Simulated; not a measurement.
# Bi2Te2Se: the cost of one run

Method: DFT PBE, scalar-relativistic, plane waves, PAW.

2 further runs of the same task are left out: 1 that didn't finish, 1 set aside as unsound or not needed.

## (1) The starting structure

The structure is trigonal, space group R-3m (No. 166). Conventional cell: a = 4.351 Å, b = 4.351 Å, c = 31.863 Å, α = 90.00°, β = 90.00°, γ = 120.00°. Bi (site symmetry 3m) has 3 Te at 3.07 Å and 3 Se at 3.13 Å as nearest neighbours. Te (site symmetry 3m) is surrounded by 3 Bi at 3.07 Å. Se (site symmetry -3m) is surrounded by 6 Bi at 3.13 Å.

Structure file:

```cif
data_structure
_symmetry_space_group_name_H-M 'R-3m:H'
_symmetry_Int_Tables_number 166
_cell_length_a 4.3507
_cell_length_b 4.3507
_cell_length_c 31.8632
_cell_angle_alpha 90.000
_cell_angle_beta 90.000
_cell_angle_gamma 120.000
_cell_volume 522.32
loop_
_atom_site_label
_atom_site_type_symbol
_atom_site_symmetry_multiplicity
_atom_site_Wyckoff_symbol
_atom_site_fract_x
_atom_site_fract_y
_atom_site_fract_z
_atom_site_occupancy
Bi1 Bi 6 c 0.66667 0.33333 0.94148 1
Te1 Te 6 c 0.33333 0.66667 0.88608 1
Se1 Se 3 a 0.00000 0.00000 0.00000 1
```

It goes back to an entry of the Materials Project.

It is the result of an earlier relaxation at this level (volume 34.82 Å³/atom; gap on the mesh: 0.46 eV).

## (2) Relaxing to 0.001 eV/Å

Response functions are second derivatives at a minimum, so forces and stress are first brought close to zero on the mesh and occupations that the response runs use.

Input file input.yaml:

```yaml
crystal:
  lattice:
    - [2.1753428893, 1.2559348027, 10.6210746537]
    - [-2.1753428893, 1.2559348027, 10.6210746537]
    - [0.0, -2.5118696054, 10.6210746537]
  atoms:
    - { symbol: Bi, position: [0.6081445296, 0.6081445296, 0.6081445296] }
    - { symbol: Bi, position: [0.3918554704, 0.3918554704, 0.3918554704] }
    - { symbol: Te, position: [0.2194160329, 0.2194160329, 0.2194160329] }
    - { symbol: Te, position: [0.7805839671, 0.7805839671, 0.7805839671] }
    - { symbol: Se, position: [0.0, 0.0, 0.0] }
basis:
  ecutwfc: 420
kpoints:
  mp_grid: { grid: [9, 9, 9] }
hamiltonian:
  xc: pbe
scf:
  occupations: { method: fixed }
output:
  forces: true
  stress: true
  eigenvalues: true
relax:
  adjacent_minimum: "off"
  f_tol: 0.001
  max_steps: 60
  cell: { stress_tol: 0.01 }
```

The run is started by

```bash
$ dft run input.yaml --threads 2 --pin off --max-ram 5120MiB --backend cpu --events-out ev --progress --plain --runs-dir out
```

What time and memory should one allow on 2 threads of Arm Neoverse V1, shared host?

About 2.3 min, with a peak of 0.8 GiB.
